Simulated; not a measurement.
# Ir3Rh: from a guess to a relaxed structure, part 2 of 3

Aim: relax a trial structure of Ir3Rh and see where it ends.

DFT PBE, scalar-relativistic, plane waves, PAW. The steps go on from the part before.

## Step 4: Spin check on a coarse mesh

File input.yaml:

```yaml
crystal:
  lattice:
    - [2.7535556007, 0.0, 0.0]
    - [-1.3767778003, 2.3846491009, 0.0]
    - [0.0, 0.0, 8.7987729453]
  atoms:
    - { symbol: Ir, position: [0.3333333333, 0.6666666667, 0.74988732], spin: 1.0 }
    - { symbol: Ir, position: [0.3333333333, 0.6666666667, 0.25011268], spin: 1.0 }
    - { symbol: Ir, position: [0.6666666667, 0.3333333333, 0.5], spin: 1.0 }
    - { symbol: Rh, position: [0.6666666667, 0.3333333333, 0.0], spin: 1.0 }
basis:
  ecutwfc: 420
kpoints:
  mp_grid: { grid: [6, 6, 2] }
hamiltonian:
  xc: pbe
scf:
  occupations: { method: gaussian, width: 0.1 }
  lower_state_search: "off"
output:
  forces: true
  stress: true
  eigenvalues: true
  populations: true
magnetization:
  spin_polarized: true
```

On the command line:

```
$ dft run input.yaml --threads 1 --pin off --max-ram 2560MiB --backend cpu --events-out ev --progress --plain --runs-dir out
```

What it wrote, shortened:

```text
[...]
SCF converged after 18 iterations
Magnetization: -0.0000 μB (34.0000 up, 34.0000 down)
Absolute magnetization: 0.0000 μB (∫|ρ↑−ρ↓|, with the PAW one-centre terms)
Spin contamination: 0.0000 ħ² per cell (⟨S²⟩ above its minimum at these occupations)
[...]
        0.001705       0.000000       0.000000
        0.000000       0.001705       0.000000
        0.000000       0.000000       0.081192
  P = ⅓ Tr σ = 0.0282 GPa (0.282 kbar)
--- Band table (eV; the first three rows and the last of 28) ---
[...]
--- Löwdin populations: 4 sites ---
  site symbol       q [e]    m [muB]
     0     Ir     16.7702    -0.0000
     1     Ir     16.7702    -0.0000
     2     Ir     16.7747    -0.0000
     3     Rh     16.9563     0.0000
  spilling = 0.010715 (of n_electrons = 68.000000)
```

It took 11 s on 1 thread of Arm Neoverse V2, shared host; peak memory 0.33 GiB.

By site:

| atom | Löwdin electrons |
| --- | --- |
| Ir1 | 16.77 |
| Ir2 | 16.77 |
| Ir3 | 16.77 |
| Rh4 | 16.96 |

The Löwdin counts miss 0.73 of the 68 electrons, which the atomic orbitals do not span, so they are no charges.

The same cell is solved with trial moments on Ir and Rh. The largest site moment that stays is 0.00 μB and the cell's total 0.00 μB. The workflow keeps spin only above 0.25 μB on a site, so the next run goes without spin.

## Step 5: Full relaxation

The end of the coarse run is made exact in the group found at a tolerance of 0.06 Å and reduced to its primitive cell.

File input.yaml:

```yaml
crystal:
  lattice:
    - [2.7535556007, 0.0, 0.0]
    - [-1.3767778003, 2.3846491009, 0.0]
    - [0.0, 0.0, 8.7987729453]
  atoms:
    - { symbol: Ir, position: [0.3333333333, 0.6666666667, 0.74988732] }
    - { symbol: Ir, position: [0.3333333333, 0.6666666667, 0.25011268] }
    - { symbol: Ir, position: [0.6666666667, 0.3333333333, 0.5] }
    - { symbol: Rh, position: [0.6666666667, 0.3333333333, 0.0] }
basis:
  ecutwfc: 420
kpoints:
  mp_grid: { grid: [18, 18, 6] }
hamiltonian:
  xc: pbe
scf:
  occupations: { method: gaussian, width: 0.1 }
output:
  forces: true
  stress: true
  eigenvalues: true
relax:
  adjacent_minimum: "off"
  f_tol: 0.01
  max_steps: 80
  cell: { stress_tol: 0.05 }
```

On the command line:

```
$ dft run input.yaml --threads 1 --pin off --max-ram 2560MiB --backend cpu --events-out ev --progress --plain --runs-dir out
```

What it wrote:

```text
Warning: RAYON_NUM_THREADS=1 ignored (pool sized by the plan → 1); use --threads N
[... 9 set-up lines as earlier in the session ...]
Crystal: 4 atoms, lattice volume = 57.775 Å³
Basis set: ecut = 420 eV, 1127 PW (Γ), exchange–correlation on 40×40×120 points (8 copies of the dense FFT grid, shifted against one another)
Bands: 41, of which v1, the nominal top of the filled ones, is band 34 counted from 1 (33 counted from 0)
[... 1 set-up line as earlier in the session ...]
Space group: P-6m2 (ITA 187), of the structure as read, at distance tolerance 3.9e-5 Å
k-points: 148 of 1944 (time reversal used)
[... 8 set-up lines as earlier in the session ...]
SCF iter   1: F=—  HF=-42208.613111 eV  |F-HF|=—  |Δ(HF+E_count)|=         —  Δρ=9.61e-3  dr2=1.06e-1  ethr=1.77e-3  ⟨swp⟩=5.5  Hψ=19888  notcnv=0  defer=12
preconditioner: auto → Kerker (q_TF=auto, 2.803 Å⁻¹)  [metal: Δε(μ)=0.010 eV  Ē_g=6.767 eV  σ=0.100 eV  W_gap=0.06  n_scr=24 (ndim 8)  ℏωp=29.3 eV  f_vac=0.000  D(μ)=5.12/eV (n_scr^D=64)]
SCF iter   2: F=—  HF=-42208.618830 eV  |F-HF|=—  |Δ(HF+E_count)|=   5.72e-3  Δρ=5.36e-3  dr2=3.63e-2  ethr=1.56e-4  ⟨swp⟩=1.0  Hψ=7252  notcnv=0  defer=12
SCF iter   3: F=—  HF=-42208.620779 eV  |F-HF|=—  |Δ(HF+E_count)|=   1.95e-3  Δρ=6.09e-4  dr2=1.22e-3  ethr=5.33e-5  ⟨swp⟩=1.0  Hψ=5938  notcnv=0  defer=12
SCF iter   4: F=—  HF=-42208.620749 eV  |F-HF|=—  |Δ(HF+E_count)|=   3.02e-5  Δρ=1.98e-4  dr2=1.27e-4  ethr=1.80e-6  ⟨swp⟩=1.0  Hψ=5939  notcnv=0  defer=12
SCF iter   5: F=—  HF=-42208.620741 eV  |F-HF|=—  |Δ(HF+E_count)|=   8.07e-6  Δρ=6.39e-5  dr2=1.31e-5  ethr=1.86e-7  ⟨swp⟩=1.1  Hψ=5963  notcnv=0  defer=12
SCF iter   6: F=—  HF=-42208.620704 eV  |F-HF|=—  |Δ(HF+E_count)|=   3.70e-5  Δρ=1.80e-5  dr2=1.40e-7  ethr=1.93e-8  ⟨swp⟩=1.3  Hψ=5982  notcnv=0  defer=12
SCF iter   7: F=-42208.620704 eV  HF=-42208.620704 eV  |F-HF|=4.51e-9  |Δ(HF+E_count)|=   3.43e-8  Δρ=7.84e-6  dr2=1.12e-8  ethr=1.47e-10  ⟨swp⟩=6.6  Hψ=21253  notcnv=0
SCF 1 converged in 7 iterations: F = -42208.620704 eV  dr2 = 1.12e-8
relax step   1: F+E_penalty+E_count = -42208.62070379 eV  Δ(F+E_penalty+E_count) = +0.000e0 eV  max|allowed force component| = 8.598e-2 eV/Å  Δτ_max = 0.0000 Å  P = +0.059 GPa  Ω = 57.775 Å³  (7 SCF iters, dr2 threshold 1.00e-7 eV, accepted)
Crystal: 4 atoms, lattice volume = 57.707 Å³
Basis set: ecut = 420 eV, 1151 PW (Γ), exchange–correlation on 40×40×120 points (8 copies of the dense FFT grid, shifted against one another)
[... 2 set-up lines as earlier in the session ...]
iter 1 solved again at ethr=7.38e-6 eV; its pass at ethr=3.10e-3 eV (dr2=5.02e-3 eV) is discarded
SCF iter   1: F=—  HF=-42208.623912 eV  |F-HF|=—  |Δ(HF+E_count)|=         —  Δρ=3.17e-3  dr2=5.27e-3  ethr=7.38e-6  ⟨swp⟩=2.0  Hψ=30284  notcnv=0
preconditioner: auto → Kerker (q_TF=auto, 2.804 Å⁻¹)  [metal: Δε(μ)=0.011 eV  Ē_g=6.760 eV  σ=0.100 eV  W_gap=0.06  n_scr=24 (ndim 8)  ℏωp=29.3 eV  f_vac=0.000  D(μ)=4.88/eV (n_scr^D=64)]
SCF iter   2: F=—  HF=-42208.623639 eV  |F-HF|=—  |Δ(HF+E_count)|=   2.72e-4  Δρ=1.63e-3  dr2=1.37e-3  ethr=7.38e-6  ⟨swp⟩=1.0  Hψ=6068  notcnv=0
SCF iter   3: F=—  HF=-42208.623521 eV  |F-HF|=—  |Δ(HF+E_count)|=   1.19e-4  Δρ=2.22e-4  dr2=3.72e-5  ethr=2.01e-6  ⟨swp⟩=1.0  Hψ=6068  notcnv=0
SCF iter   4: F=—  HF=-42208.623476 eV  |F-HF|=—  |Δ(HF+E_count)|=   4.46e-5  Δρ=5.58e-5  dr2=1.37e-6  ethr=5.47e-8  ⟨swp⟩=2.2  Hψ=9042  notcnv=0
iter 5 did not close the SCF: its close was put off for the readings that it lacked (scf_convergence_deferred on its scf_iter line)
SCF iter   5: F=-42208.623476 eV  HF=-42208.623476 eV  |F-HF|=1.18e-7  |Δ(HF+E_count)|=   1.48e-7  Δρ=1.05e-5  dr2=1.46e-7  ethr=2.01e-9  ⟨swp⟩=1.8  Hψ=8228  notcnv=0
SCF iter   6: F=-42208.623476 eV  HF=-42208.623476 eV  |F-HF|=8.18e-9  |Δ(HF+E_count)|=   4.55e-9  Δρ=3.66e-6  dr2=1.16e-8  ethr=2.14e-10  ⟨swp⟩=2.0  Hψ=17272  notcnv=0
SCF 2 converged in 6 iterations: F = -42208.623476 eV  dr2 = 1.16e-8
relax step   2: F+E_penalty+E_count = -42208.62347584 eV  Δ(F+E_penalty+E_count) = -2.772e-3 eV  max|allowed force component| = 1.113e-1 eV/Å  Δτ_max = 0.0100 Å  P = +0.212 GPa  Ω = 57.707 Å³  energy of the carried Pulay correction = +3.753e-5 eV  (6 SCF iters, dr2 threshold 4.00e-7 eV, accepted)
Crystal: 4 atoms, lattice volume = 57.794 Å³
iter 1 solved again at ethr=3.16e-6 eV; its pass at ethr=3.10e-3 eV (dr2=2.15e-3 eV) is discarded
SCF iter   1: F=—  HF=-42208.628346 eV  |F-HF|=—  |Δ(HF+E_count)|=         —  Δρ=1.53e-3  dr2=2.07e-3  ethr=3.16e-6  ⟨swp⟩=2.0  Hψ=29395  notcnv=0
preconditioner: auto → Kerker (q_TF=auto, 2.803 Å⁻¹)  [metal: Δε(μ)=0.005 eV  Ē_g=6.756 eV  σ=0.100 eV  W_gap=0.03  n_scr=24 (ndim 8)  ℏωp=29.3 eV  f_vac=0.000  D(μ)=4.89/eV (n_scr^D=64)]
SCF iter   2: F=—  HF=-42208.628266 eV  |F-HF|=—  |Δ(HF+E_count)|=   7.98e-5  Δρ=7.74e-4  dr2=5.02e-4  ethr=3.05e-6  ⟨swp⟩=1.0  Hψ=6068  notcnv=0
SCF iter   3: F=—  HF=-42208.628234 eV  |F-HF|=—  |Δ(HF+E_count)|=   3.20e-5  Δρ=1.08e-4  dr2=1.03e-5  ethr=7.38e-7  ⟨swp⟩=1.0  Hψ=6068  notcnv=0
SCF iter   4: F=—  HF=-42208.628196 eV  |F-HF|=—  |Δ(HF+E_count)|=   3.85e-5  Δρ=2.43e-5  dr2=5.49e-7  ethr=1.52e-8  ⟨swp⟩=2.4  Hψ=9486  notcnv=0
iter 5 did not close the SCF: its close was put off for the readings that it lacked (scf_convergence_deferred on its scf_iter line)
SCF iter   5: F=-42208.628195 eV  HF=-42208.628196 eV  |F-HF|=5.36e-8  |Δ(HF+E_count)|=   3.48e-8  Δρ=4.92e-6  dr2=5.93e-8  ethr=8.07e-10  ⟨swp⟩=1.1  Hψ=6178  notcnv=0
SCF iter   6: F=-42208.628196 eV  HF=-42208.628196 eV  |F-HF|=2.65e-9  |Δ(HF+E_count)|=   1.94e-9  Δρ=1.43e-6  dr2=3.27e-9  ethr=8.72e-11  ⟨swp⟩=2.0  Hψ=15309  notcnv=0
SCF 3 converged in 6 iterations: F = -42208.628196 eV  dr2 = 3.27e-9
relax step   3: F+E_penalty+E_count = -42208.62819550 eV  Δ(F+E_penalty+E_count) = -4.720e-3 eV  max|allowed force component| = 8.336e-3 eV/Å  Δτ_max = 0.0065 Å  P = -0.212 GPa  Ω = 57.794 Å³  energy of the carried Pulay correction = -1.060e-5 eV  (6 SCF iters, dr2 threshold 4.00e-7 eV, accepted)
Crystal: 4 atoms, lattice volume = 57.730 Å³
iter 1 solved again at ethr=2.07e-7 eV; its pass at ethr=3.10e-3 eV (dr2=1.41e-4 eV) is discarded
SCF iter   1: F=—  HF=-42208.628305 eV  |F-HF|=—  |Δ(HF+E_count)|=         —  Δρ=2.78e-4  dr2=1.41e-4  ethr=2.07e-7  ⟨swp⟩=2.3  Hψ=24119  notcnv=0
preconditioner: auto → Kerker (q_TF=auto, 2.804 Å⁻¹)  [metal: Δε(μ)=0.006 eV  Ē_g=6.766 eV  σ=0.100 eV  W_gap=0.04  n_scr=24 (ndim 8)  ℏωp=29.3 eV  f_vac=0.000  D(μ)=4.88/eV (n_scr^D=64)]
SCF iter   2: F=—  HF=-42208.628249 eV  |F-HF|=—  |Δ(HF+E_count)|=   5.56e-5  Δρ=1.23e-4  dr2=3.26e-5  ethr=2.07e-7  ⟨swp⟩=1.0  Hψ=6068  notcnv=0
SCF iter   3: F=—  HF=-42208.628248 eV  |F-HF|=—  |Δ(HF+E_count)|=   1.10e-6  Δρ=1.90e-5  dr2=1.10e-6  ethr=4.79e-8  ⟨swp⟩=1.0  Hψ=6068  notcnv=0
iter 4 did not close the SCF: its close was put off for the readings that it lacked (scf_convergence_deferred on its scf_iter line)
SCF iter   4: F=-42208.628248 eV  HF=-42208.628248 eV  |F-HF|=2.34e-8  |Δ(HF+E_count)|=   5.53e-8  Δρ=3.98e-6  dr2=2.81e-8  ethr=1.62e-9  ⟨swp⟩=1.0  Hψ=6068  notcnv=0
iter 5 did not close the SCF: its close was put off for the readings that it lacked (scf_convergence_deferred on its scf_iter line)
SCF iter   5: F=-42208.628248 eV  HF=-42208.628248 eV  |F-HF|=6.81e-9  |Δ(HF+E_count)|=   4.54e-9  Δρ=1.50e-6  dr2=7.31e-9  ethr=4.14e-11  ⟨swp⟩=1.8  Hψ=7811  notcnv=0
SCF iter   6: F=-42208.628248 eV  HF=-42208.628248 eV  |F-HF|=6.55e-11  |Δ(HF+E_count)|=  4.07e-10  Δρ=3.51e-7  dr2=1.04e-10  ethr=1.07e-11  ⟨swp⟩=1.6  Hψ=12994  notcnv=0
SCF 4 converged in 6 iterations: F = -42208.628248 eV  dr2 = 1.04e-10
relax step   4: F+E_penalty+E_count = -42208.62824826 eV  Δ(F+E_penalty+E_count) = -5.276e-5 eV  max|allowed force component| = 4.913e-3 eV/Å  Δτ_max = 0.0009 Å  P = +0.137 GPa  Ω = 57.730 Å³  energy of the carried Pulay correction = +2.488e-5 eV  (6 SCF iters, dr2 threshold 1.45e-7 eV, accepted)
Crystal: 4 atoms, lattice volume = 57.755 Å³
iter 1 solved again at ethr=3.06e-8 eV; its pass at ethr=3.10e-3 eV (dr2=2.08e-5 eV) is discarded
SCF iter   1: F=—  HF=-42208.628301 eV  |F-HF|=—  |Δ(HF+E_count)|=         —  Δρ=1.10e-4  dr2=2.08e-5  ethr=3.06e-8  ⟨swp⟩=2.5  Hψ=22892  notcnv=0
preconditioner: auto → Kerker (q_TF=auto, 2.804 Å⁻¹)  [metal: Δε(μ)=0.006 eV  Ē_g=6.762 eV  σ=0.100 eV  W_gap=0.03  n_scr=24 (ndim 8)  ℏωp=29.3 eV  f_vac=0.000  D(μ)=4.88/eV (n_scr^D=64)]
SCF iter   2: F=—  HF=-42208.628249 eV  |F-HF|=—  |Δ(HF+E_count)|=   5.23e-5  Δρ=4.92e-5  dr2=4.91e-6  ethr=3.05e-8  ⟨swp⟩=1.0  Hψ=6068  notcnv=0
SCF iter   3: F=—  HF=-42208.628249 eV  |F-HF|=—  |Δ(HF+E_count)|=   1.72e-7  Δρ=7.65e-6  dr2=1.66e-7  ethr=7.22e-9  ⟨swp⟩=1.0  Hψ=6068  notcnv=0
iter 4 did not close the SCF: its close was put off for the readings that it lacked (scf_convergence_deferred on its scf_iter line)
SCF iter   4: F=-42208.628249 eV  HF=-42208.628249 eV  |F-HF|=2.79e-9  |Δ(HF+E_count)|=   8.38e-9  Δρ=1.80e-6  dr2=3.58e-9  ethr=2.45e-10  ⟨swp⟩=1.0  Hψ=6068  notcnv=0
iter 5 did not close the SCF: its close was put off for the readings that it lacked (scf_convergence_deferred on its scf_iter line)
SCF iter   5: F=-42208.628249 eV  HF=-42208.628249 eV  |F-HF|=1.27e-9  |Δ(HF+E_count)|=  6.98e-10  Δρ=6.58e-7  dr2=1.38e-9  ethr=5.27e-12  ⟨swp⟩=2.1  Hψ=9206  notcnv=0
SCF iter   6: F=-42208.628249 eV  HF=-42208.628249 eV  |F-HF|=2.18e-11  |Δ(HF+E_count)|=  8.00e-11  Δρ=1.66e-7  dr2=2.82e-11  ethr=2.03e-12  ⟨swp⟩=1.4  Hψ=13279  notcnv=0
SCF 5 converged in 6 iterations: F = -42208.628249 eV  dr2 = 2.82e-11
relax step   5: F+E_penalty+E_count = -42208.62824859 eV  Δ(F+E_penalty+E_count) = -3.269e-7 eV  max|allowed force component| = 1.786e-5 eV/Å  Δτ_max = 0.0003 Å  P = -0.000 GPa  Ω = 57.755 Å³  energy of the carried Pulay correction = +1.100e-5 eV  (6 SCF iters, dr2 threshold 8.58e-8 eV, accepted)
[... 1 set-up line as earlier in the session ...]
iter 1 solved again at ethr=3.92e-8 eV; its pass at ethr=3.10e-3 eV (dr2=2.66e-5 eV) is discarded
SCF iter   1: F=—  HF=-42208.628271 eV  |F-HF|=—  |Δ(HF+E_count)|=         —  Δρ=1.39e-4  dr2=2.90e-7  ethr=3.92e-8  ⟨swp⟩=3.3  Hψ=34934  notcnv=0
preconditioner: auto → Kerker (q_TF=auto, 2.804 Å⁻¹)  [metal: Δε(μ)=0.006 eV  Ē_g=6.762 eV  σ=0.100 eV  W_gap=0.04  n_scr=24 (ndim 8)  ℏωp=29.3 eV  f_vac=0.000  D(μ)=4.88/eV (n_scr^D=64)]
SCF iter   2: F=—  HF=-42208.628240 eV  |F-HF|=—  |Δ(HF+E_count)|=   3.11e-5  Δρ=7.05e-5  dr2=7.08e-8  ethr=4.26e-10  ⟨swp⟩=2.3  Hψ=8595  notcnv=0
SCF iter   3: F=—  HF=-42208.628245 eV  |F-HF|=—  |Δ(HF+E_count)|=   5.23e-6  Δρ=2.53e-6  dr2=5.36e-10  ethr=1.04e-10  ⟨swp⟩=1.0  Hψ=6068  notcnv=0
iter 4 did not close the SCF: its close was put off for the readings that it lacked (scf_convergence_deferred on its scf_iter line)
SCF iter   4: F=-42208.628245 eV  HF=-42208.628245 eV  |F-HF|=7.28e-12  |Δ(HF+E_count)|=   4.57e-9  Δρ=3.93e-7  dr2=2.53e-11  ethr=1.00e-12  ⟨swp⟩=2.1  Hψ=9631  notcnv=0
iter 5 did not close the SCF: its close was put off for the readings that it lacked (scf_convergence_deferred on its scf_iter line)
SCF iter   5: F=-42208.628245 eV  HF=-42208.628245 eV  |F-HF|=1.46e-11  |Δ(HF+E_count)|=  2.18e-11  Δρ=8.59e-8  dr2=2.68e-12  ethr=1.00e-12  ⟨swp⟩=1.0  Hψ=6068  notcnv=0
iter 6 did not close the SCF: its close was put off for the readings that it lacked (scf_convergence_deferred on its scf_iter line)
SCF iter   6: F=-42208.628245 eV  HF=-42208.628245 eV  |F-HF|=1.46e-11  |Δ(HF+E_count)|=    0.00e0  Δρ=1.45e-8  dr2=2.22e-13  ethr=1.00e-12  ⟨swp⟩=1.0  Hψ=6068  notcnv=0
iter 7 did not close the SCF: its close was put off for the readings that it lacked (scf_convergence_deferred on its scf_iter line)
SCF iter   7: F=-42208.628245 eV  HF=-42208.628245 eV  |F-HF|=1.46e-11  |Δ(HF+E_count)|=  2.18e-11  Δρ=5.11e-9  dr2=9.45e-14  ethr=1.00e-12  ⟨swp⟩=1.0  Hψ=6068  notcnv=0
SCF iter   8: F=-42208.628245 eV  HF=-42208.628245 eV  |F-HF|=7.28e-12  |Δ(HF+E_count)|=  1.46e-11  Δρ=3.50e-9  dr2=4.97e-15  ethr=1.00e-12  ⟨swp⟩=1.0  Hψ=12729  notcnv=0
SCF 6 converged in 8 iterations: F = -42208.628245 eV  dr2 = 4.97e-15
relax step   6: F+E_penalty+E_count = -42208.62824537 eV  Δ(F+E_penalty+E_count) = +3.221e-6 eV  max|allowed force component| = 1.365e-5 eV/Å  Δτ_max = 0.0000 Å  P = -0.001 GPa  Ω = 57.755 Å³  stress off target by 5.22e-3 GPa  SCF on the basis re-selected at this cell (its energy is not comparable with the rows above)  (8 SCF iters)
basis re-selected at this cell: Δ(F+E_penalty+E_count) = +3.221e-6 eV, ΔP = -0.001 GPa vs the last step (what re-selecting the basis moved, of the pressure what is left beyond the Pulay correction that the steps carried, after the strain that the cell walked since its last selection, with what the two solves' SCF thresholds leave and, on support functions, any second-order correction that the steps lacked; it is no measure of the basis error at this ecutwfc). This SCF's stress stands 5.22e-3 GPa from its target on what of the cell is left free (relax.cell.stress_tol is 5.00e-2 GPa) and its largest allowed force component is 1.37e-5 eV/Å (relax.f_tol is 1.00e-2 eV/Å): within both
SCF converged after 8 iterations
Free energy (F): -42208.628245 eV
Harris-Foulkes:  -42208.628245 eV  (|F-HF|=7.28e-12)
Internal energy: -42208.603837 eV  (E = F + TS)
E sigma→0 (E₀):  -42208.616041 eV
Entropy (-TS):   -0.024408 eV (-6.102 meV/atom)
Fermi energy:    24.242093 eV
--- Per-component energies (eV) ---
  E_band       = -380.505094
  E_kinetic    = 2439.830949
  E_local      = -4886.170211  (includes V_loc(G=0)·N_el)
  E_nonlocal   = 572.287356
  E_hartree    = 1818.846452
  E_xc         = -1025.006691
  E_vxc        = -1177.796813  (∫ρ·V_xc dr)
  E_paw        = -31256.876683  (= ΣΔE_a)
  E_vpaw       = -966.350320  (= ΣTr[D̂ρ^β])
  E_aug_tail   = 0.001044  (compensation charges beyond the density's cutoff)
  E_ewald      = -9871.516052
  E_smearing   = -0.024408  (= −TS)
  E_closure    = 0.000000  (closes the sum)
  Σ components = -42208.628245   (vs F -42208.628245, Δ=0.00e0)
--- Forces (eV/Å), atoms counted from 1 ---
  atom   1  Ir     0.00000000     0.00000000    -0.00001365
  atom   2  Ir     0.00000000     0.00000000     0.00001365
  atom   3  Ir    -0.00000000    -0.00000000     0.00000000
  atom   4  Rh    -0.00000000     0.00000000     0.00000000
  max |Σ_I F_I| component: 5.55e-17 eV/Å
--- Stress (GPa, compression-positive) ---
        0.000492       0.000000       0.000000
        0.000000       0.000492      -0.000000
        0.000000      -0.000000      -0.005224
  P = ⅓ Tr σ = -0.0014 GPa (-0.014 kbar)
--- Band table (eV; the first three rows and the last of 148) ---
  k-point 0: bands = ["-68.6739", "-68.5582", "-68.5541", "-54.6793", "-25.7981", "-25.4554", "-25.2682", "-25.2682", "-25.2603", "-25.1468", "-25.1468", "-25.1350", "-25.1350", "-22.6116", "-22.2859", "-22.2859", "13.7184", "15.6313", "16.1037", "17.6536", "20.1705", "20.2118", "20.4640", "20.4640", "20.5193", "20.5193", "20.8048", "20.8628", "20.8628", "21.4514", "21.4514", "22.0552", "22.0552", "23.6844", "23.6844", "23.8718", "23.8865", "23.8865", "24.4871", "24.4871", "31.5251"]
  k-point 1: bands = ["-68.6739", "-68.5582", "-68.5541", "-54.6793", "-25.7966", "-25.4601", "-25.2682", "-25.2682", "-25.2569", "-25.1469", "-25.1469", "-25.1350", "-25.1350", "-22.6116", "-22.2859", "-22.2859", "13.7691", "15.4385", "16.1954", "17.6634", "20.1196", "20.4276", "20.4276", "20.4593", "20.5588", "20.5588", "20.8219", "20.8584", "20.8584", "21.4207", "21.4207", "22.1486", "22.1486", "23.4369", "23.4369", "23.5781", "24.0728", "24.0728", "24.4888", "24.4888", "31.9243"]
  k-point 2: bands = ["-68.6739", "-68.5583", "-68.5541", "-54.6793", "-25.7936", "-25.4695", "-25.2681", "-25.2681", "-25.2505", "-25.1471", "-25.1471", "-25.1348", "-25.1348", "-22.6118", "-22.2859", "-22.2859", "13.8933", "15.1231", "16.2929", "17.6758", "20.1638", "20.3975", "20.3975", "20.5771", "20.5771", "20.6167", "20.8819", "20.8819", "21.2014", "21.3516", "21.3516", "22.3902", "22.3902", "22.8590", "23.0799", "23.0799", "24.2517", "24.2517", "24.4865", "24.4865", "32.9631"]
  k-point 147: bands = ["-68.6268", "-68.5153", "-68.5153", "-54.6135", "-25.7065", "-25.6760", "-25.6686", "-25.5345", "-25.5271", "-25.4845", "-25.3784", "-25.3650", "-25.3025", "-22.6056", "-22.6028", "-22.5547", "18.0982", "18.3469", "18.5664", "18.5853", "18.7077", "18.9797", "19.3863", "19.7919", "20.2328", "20.3858", "20.5073", "20.7382", "21.8159", "22.1063", "23.3268", "23.3808", "24.2017", "24.4200", "24.4347", "24.4465", "29.3481", "29.3656", "29.4404", "30.7755", "31.5648"]
--- Relaxed structure (5 steps of the walk, 5 accepted, 1 SCFs on fresh bases) ---
  F+E_penalty+E_count = -42208.62824537 eV   max|allowed force component| = 1.365e-5 eV/Å   (the final SCF, on the basis selected at the relaxed cell)
  cell:  # Å, volume = 57.7551 Å³
    - [2.74147679593073, -2.8740901422521426e-11, 0.0]
    - [-1.3707383979404746, 2.37418854917595, 0.0]
    - [0.0, 0.0, 8.873407736263726]
  atoms:
    - { symbol: Ir, position: [0.33333333333333326, 0.6666666666666667, 0.7503480899125969] }
    - { symbol: Ir, position: [0.33333333333333326, 0.6666666666666667, 0.24965191008740312] }
    - { symbol: Ir, position: [0.6666666666666665, 0.33333333333333326, 0.5] }
    - { symbol: Rh, position: [0.6666666666666665, 0.33333333333333326, 5.544988837097922e-20] }
```

Wall time 2.7 min (1 thread of Arm Neoverse V2, shared host); peak memory 0.51 GiB.

Relaxation path:

| step | energy from step 1 (eV/cell) | largest force component (eV/Å) | pressure (GPa) | volume (Å³) |
| --- | --- | --- | --- | --- |
| 1 | 0.0000 | 0.0860 | 0.06 | 57.78 |
| 2 | -0.0028 | 0.1113 | 0.21 | 57.71 |
| 3 | -0.0075 | 0.0083 | -0.21 | 57.79 |
| 4 | -0.0075 | 0.0049 | 0.14 | 57.73 |
| 5 | -0.0075 | 0.0000 | 0.00 | 57.76 |
| 6 | -0.0075 | 0.0000 | 0.00 | 57.76 |

Step 1 is the start. Step 6 repeats the geometry before it on a plane-wave basis chosen anew for that cell, so its energy need not be comparable with the rows above.

|  | before | after | change |
| --- | --- | --- | --- |
| a (Å) | 2.754 | 2.741 | -0.4 % |
| b (Å) | 2.754 | 2.741 | -0.4 % |
| c (Å) | 8.799 | 8.873 | +0.8 % |
| volume (Å³/atom) | 14.44 | 14.44 | 0.0 % |
| shortest distance (Å) | 2.713 | 2.723 | +0.3 % |
| space group (0.01 Å) | P-6m2 | P-6m2 | same |

Forces and stress were held to the start's 12 operations: a distortion of lower symmetry was not tested.

(Continued in part 3 of 3.)
